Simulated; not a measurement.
# BeBr+ (triplet): wave-function methods side by side at distance Br1–Be2 = 3.625 Å, cc-pVDZ, part 2 of 2

Gaussian basis; cc-pVDZ, core rule «outside noble gas», up to 15 orbitals frozen.

### Step 7. CCSDT(Q) on ROHF

Contents of in.yaml:

```yaml
crystal:
  periodic: [false, false, false]
  atoms:
    - {symbol: Br, position_ang: [0.000000, 0.000000, 0.000000]}
    - {symbol: Be, position_ang: [0.000000, 0.000000, 3.625000]}
basis:
  gaussian: {orbitals: cc-pVDZ}
total_charge: 1
magnetization: {spin_polarized: false, initial_magnetization: 2}
correlation: {method: ccsdt_q, electrons: outside_noble_gas}
```

Started as:

```
$ dft run in.yaml --threads 1 --pin off --events-out ev --progress --plain --max-ram 2393MiB
```

Log (excerpt; [...] marks lines left out):

```text
Functional definition: HF
  name "HF"
  cite "Fock, Z. Phys. 61, 126 (1930) doi:10.1007/BF01340294"
  parent pbe
[...]
734 factors; integrals over basis functions are off by at most 1.8e-7 eV
[...]
mean field -70386.34708746 eV, -2586.6505458845 hartree, gradient 9.2e-7 eV, S^2 2.000000; 11 other end points of the search recorded, 0 dependent functions left out
[...]
determinant -70386.34708746 eV, -2586.6505458845 hartree, with singles and doubles -70389.41121929 eV, -2586.7631506524 hartree
determinant -70385.95981807 eV, -2586.6363139970 hartree, with singles and doubles -70388.99327131 eV, -2586.7477913472 hartree
determinant -70383.34059206 eV, -2586.5400592163 hartree, with singles and doubles -70387.06855660 eV, -2586.6770593863 hartree
determinant -70383.10003893 eV, -2586.5312190518 hartree, with singles and doubles -70386.99211589 eV, -2586.6742502422 hartree
[...]
determinant -70385.95981807 eV, -2586.6363139970 hartree, with singles and doubles -70388.99507068 eV, -2586.7478574729 hartree
determinant -70386.34708746 eV, -2586.6505458845 hartree, with singles and doubles -70389.42584641 eV, -2586.7636881891 hartree
determinant -70385.95981807 eV, -2586.6363139970 hartree, with singles and doubles -70388.99517251 eV, -2586.7478612151 hartree
15 core orbitals not correlated: weight in the atoms' cores, before any rotation towards them, 1.000 or more for the frozen orbitals, at most 0.000 for the correlated occupied ones
reference -70386.34708746 eV, -2586.6505458845 hartree; 5, 3 occupied and 21, 23 virtual orbitals, 734 factors
second order -2.61631447 eV of doubles, -0.06669787 eV of singles
cycle   1  -2.99164987 eV  change   -3.1e-1 eV  update   4.0e-2
[...]
cycle  21  -3.12230538 eV  change    1.3e-7 eV  update   6.8e-7
perturbative correction -0.00431672 eV, -0.0001586364 hartree
Total energy: -70389.47370955 eV, -2586.7654471272 hartree
```

Wall time 27 s (1 thread of AMD EPYC, shared host).

From the report: correlation -3.1266 eV; T1 0.024; largest double amplitude 0.05.

### Step 8. CCSDT(Q) on UHF

in.yaml: that of step 7 with these lines changed.

```diff
@@ -8,3 +8,3 @@
 total_charge: 1
-magnetization: {spin_polarized: false, initial_magnetization: 2}
+magnetization: {spin_polarized: true, initial_magnetization: 2}
 correlation: {method: ccsdt_q, electrons: outside_noble_gas}
```

Same command.

Log (excerpt; [...] marks lines left out):

```text
Functional definition: HF
  name "HF"
  cite "Fock, Z. Phys. 61, 126 (1930) doi:10.1007/BF01340294"
  parent pbe
[...]
734 factors; integrals over basis functions are off by at most 1.8e-7 eV
[...]
mean field -70386.44521921 eV, -2586.6541521598 hartree, gradient 8.0e-6 eV, S^2 2.006396; 10 other end points of the search recorded, 0 dependent functions left out
determinant -70386.44521921 eV, -2586.6541521598 hartree, with singles and doubles -70389.41631319 eV, -2586.7633378498 hartree
determinant -70386.05260788 eV, -2586.6397239595 hartree, with singles and doubles -70388.99719323 eV, -2586.7479354753 hartree
determinant -70383.44894660 eV, -2586.5440411724 hartree, with singles and doubles -70387.07584803 eV, -2586.6773273416 hartree
determinant -70386.44521921 eV, -2586.6541521598 hartree, with singles and doubles -70389.43033855 eV, -2586.7638532721 hartree
determinant -70386.05260788 eV, -2586.6397239595 hartree, with singles and doubles -70388.99922920 eV, -2586.7480102958 hartree
15 core orbitals not correlated: weight in the atoms' cores, before any rotation towards them, 1.000 or more for the frozen orbitals, at most 0.000 for the correlated occupied ones
reference -70386.44521921 eV, -2586.6541521598 hartree; 5, 3 occupied and 21, 23 virtual orbitals, 734 factors
second order -2.57398823 eV of doubles, -0.00000000 eV of singles
cycle   1  -2.88993475 eV  change   -3.2e-1 eV  update   4.1e-2
[...]
cycle  21  -3.02664674 eV  change    1.1e-7 eV  update   7.3e-7
perturbative correction -0.00425577 eV, -0.0001563966 hartree
Total energy: -70389.47612172 eV, -2586.7655357726 hartree
```

It took 25 s on 1 thread of AMD EPYC, shared host.

From the report: ⟨S²⟩ of the determinant 2.006 (pure triplet: 2.00); correlation -3.0309 eV; T1 0.020; largest double amplitude 0.05.

### Step 9. CASSCF and MRCISD+Q, 4 electrons in 4 orbitals

Contents of in.yaml:

```yaml
crystal:
  periodic: [false, false, false]
  atoms:
    - {symbol: Br, position_ang: [0.000000, 0.000000, 0.000000]}
    - {symbol: Be, position_ang: [0.000000, 0.000000, 3.625000]}
basis:
  gaussian: {orbitals: cc-pVDZ}
total_charge: 1
magnetization: {spin_polarized: false, initial_magnetization: 2}
correlation: {method: fic_mrcisd_q, electrons: outside_noble_gas, active_space: {window: {electrons: 4, orbitals: 4}}}
```

The command is unchanged.

Log (excerpt; [...] marks lines left out):

```text
Functional definition: HF
  name "HF"
  cite "Fock, Z. Phys. 61, 126 (1930) doi:10.1007/BF01340294"
  parent pbe
[...]
445 factors; integrals over basis functions are off by at most 4.3e-4 eV
[...]
mean field -70386.34707877 eV, -2586.6505455653 hartree, gradient 9.6e-7 eV, S^2 2.000000; 10 other end points of the search recorded, 0 dependent functions left out
reference -70386.34707877 eV, -2586.6505455653 hartree; 20, 18 occupied and 21, 23 virtual orbitals, 445 factors
state -70386.60303505 eV, -2586.6599517851 hartree
contracted CI cycle   1: correlation 0.00000000 eV, 0.0000000000 hartree, residual 1.27e1 eV
contracted CI cycle   2: correlation -2.68932924 eV, -0.0988310265 hartree, residual 1.43e0 eV
contracted CI cycle   3: correlation -2.73274064 eV, -0.1004263664 hartree, residual 3.41e-1 eV
[...]
contracted CI cycle   3: correlation -2.81447144 eV, -0.1034299177 hartree, residual 3.87e-1 eV
contracted CI cycle   4: correlation -2.81853236 eV, -0.1035791537 hartree, residual 1.40e-1 eV
contracted CI cycle   5: correlation -2.81949043 eV, -0.1036143621 hartree, residual 9.36e-2 eV
contracted CI cycle   6: correlation -2.81977153 eV, -0.1036246924 hartree, residual 3.38e-2 eV
contracted CI cycle   7: correlation -2.81979705 eV, -0.1036256301 hartree, residual 1.09e-2 eV
contracted CI cycle   8: correlation -2.81980020 eV, -0.1036257459 hartree, residual 3.82e-3 eV
contracted CI cycle   9: correlation -2.81980058 eV, -0.1036257601 hartree, residual 1.49e-3 eV
contracted CI cycle  10: correlation -2.81980064 eV, -0.1036257623 hartree, residual 5.24e-4 eV
state -70386.51166827 eV, -2586.6565941179 hartree; corrected -70389.48207360 eV, -2586.7657545004 hartree
state -70386.60303505 eV, -2586.6599517851 hartree; corrected -70389.48265374 eV, -2586.7657758201 hartree
[...]
Total energy: -70389.48265374 eV, -2586.7657758201 hartree
```

Wall time 18 s (1 thread of AMD EPYC, shared host).

From the report: 18 determinants; active occupations 1.99, 1.00, 1.00, 0.01.

### Step 10. CASSCF and NEVPT2, 4 electrons in 4 orbitals

in.yaml: that of step 9 with these lines changed.

```diff
@@ -9,2 +9,2 @@
 magnetization: {spin_polarized: false, initial_magnetization: 2}
-correlation: {method: fic_mrcisd_q, electrons: outside_noble_gas, active_space: {window: {electrons: 4, orbitals: 4}}}
+correlation: {method: sc_nevpt2, electrons: outside_noble_gas, active_space: {window: {electrons: 4, orbitals: 4}}}
```

Same command.

Log (excerpt; [...] marks lines left out):

```text
Functional definition: HF
  name "HF"
  cite "Fock, Z. Phys. 61, 126 (1930) doi:10.1007/BF01340294"
  parent pbe
[...]
445 factors; integrals over basis functions are off by at most 4.3e-4 eV
[...]
mean field -70386.34707877 eV, -2586.6505455653 hartree, gradient 9.6e-7 eV, S^2 2.000000; 10 other end points of the search recorded, 0 dependent functions left out
reference -70386.34707877 eV, -2586.6505455653 hartree; 20, 18 occupied and 21, 23 virtual orbitals, 445 factors
state -70386.60303505 eV, -2586.6599517851 hartree
state -70386.60303505 eV, -2586.6599517851 hartree; corrected -70389.06231171 eV, -2586.7503285352 hartree
state -70386.51773280 eV, -2586.6568169851 hartree
state -70386.51773280 eV, -2586.6568169851 hartree; corrected -70389.04822386 eV, -2586.7498108162 hartree
state -70386.60303505 eV, -2586.6599517851 hartree; corrected -70389.06231171 eV, -2586.7503285352 hartree
state -70386.51166827 eV, -2586.6565941179 hartree
state -70386.51166827 eV, -2586.6565941179 hartree; corrected -70389.05106382 eV, -2586.7499151830 hartree
state -70386.60303505 eV, -2586.6599517851 hartree; corrected -70389.06231171 eV, -2586.7503285352 hartree
[...]
Total energy: -70389.06231171 eV, -2586.7503285352 hartree
```

It took 15 s on 1 thread of AMD EPYC, shared host.

From the report: 18 determinants; active occupations 1.99, 1.00, 1.00, 0.01.

### Step 11. All levels against the top one

The yardstick is UCCSDT(Q), where the cluster series has nearly closed. Rows without a time come out of other runs: HF, MP2 and CCSD of CCSD(T), CCSDT of CCSDT(Q), CASSCF and MRCISD of the multireference runs. The times of RCCSD(T), UCCSD(T) include forces.

Differences are taken before rounding.

```
       method  energy from the lowest RHF (kcal/mol)  from UCCSDT(Q) (kcal/mol)  time
          RHF                                   0.00                     +72.16      
          UHF                                  -2.26                     +69.89      
         RMP2                                 -61.87                     +10.29      
         UMP2                                 -61.62                     +10.54      
         CISD                                 -68.72                      +3.44   6 s
        RCCSD                                 -71.00                      +1.16      
        UCCSD                                 -71.10                      +1.06      
     RCCSD(T)                                 -71.83                      +0.33  13 s
     UCCSD(T)                                 -71.89                      +0.27  17 s
      BCCD(T)                                 -71.83                      +0.32  14 s
       RCCSDT                                 -72.00                      +0.16      
       UCCSDT                                 -72.06                      +0.10      
    RCCSDT(Q)                                 -72.10                      +0.06  27 s
    UCCSDT(Q)                                 -72.16                          0  25 s
  CASSCF pair                                  -5.90                     +66.25      
  NEVPT2 pair                                 -62.61                      +9.54  15 s
  MRCISD pair                                 -69.04                      +3.12      
MRCISD+Q pair                                 -72.31                      -0.15  18 s
```

Among the levels timed on like hardware and quicker than the yardstick, those that no quicker one beats, quickest first: CISD (6 s, +3.44 kcal/mol); RCCSD(T) (13 s, +0.33 kcal/mol); BCCD(T) (14 s, +0.32 kcal/mol); UCCSD(T) (17 s, +0.27 kcal/mol); MRCISD+Q pair (18 s, -0.15 kcal/mol).

### Step 12. Results

What follows sums up all 2 parts.

```
                         quantity                                                                  value
   UCCSDT(Q) below the RHF energy                                                             -3.1290 eV
              RMP2 from UCCSDT(Q)                                                        +10.29 kcal/mol
              UMP2 from UCCSDT(Q)                                                        +10.54 kcal/mol
             RCCSD from UCCSDT(Q)                                                         +1.16 kcal/mol
          RCCSD(T) from UCCSDT(Q)                                                         +0.33 kcal/mol
          UCCSD(T) from UCCSDT(Q)                                                         +0.27 kcal/mol
         RCCSDT(Q) from UCCSDT(Q)                                                         +0.06 kcal/mol
       NEVPT2 pair from UCCSDT(Q)                                                         +9.54 kcal/mol
     MRCISD+Q pair from UCCSDT(Q)                                                         -0.15 kcal/mol
levels within 1 kcal/mol (43 meV)  RCCSD(T), UCCSD(T), BCCD(T), RCCSDT, UCCSDT, RCCSDT(Q), MRCISD+Q pair
                    T1 diagnostic                                                                  0.021
```

**Reading.** RCCSD(T) lands +0.33 kcal/mol from the yardstick (0.5 % of the correlation energy). Of the multireference levels listed MRCISD+Q pair comes nearest in total energy (-0.15 kcal/mol), which doesn't show that its space is the better one. These misses are within one basis, not against nature; the frozen cores of restricted and unrestricted runs differ, which can shift their rows.

MRCISD+Q pair reaches 0.15 kcal/mol from the reference in 18 s, where UCCSDT(Q) took 25 s; the quickest level in the cost chart, CISD, takes 6 s and misses by 3.44 kcal/mol.
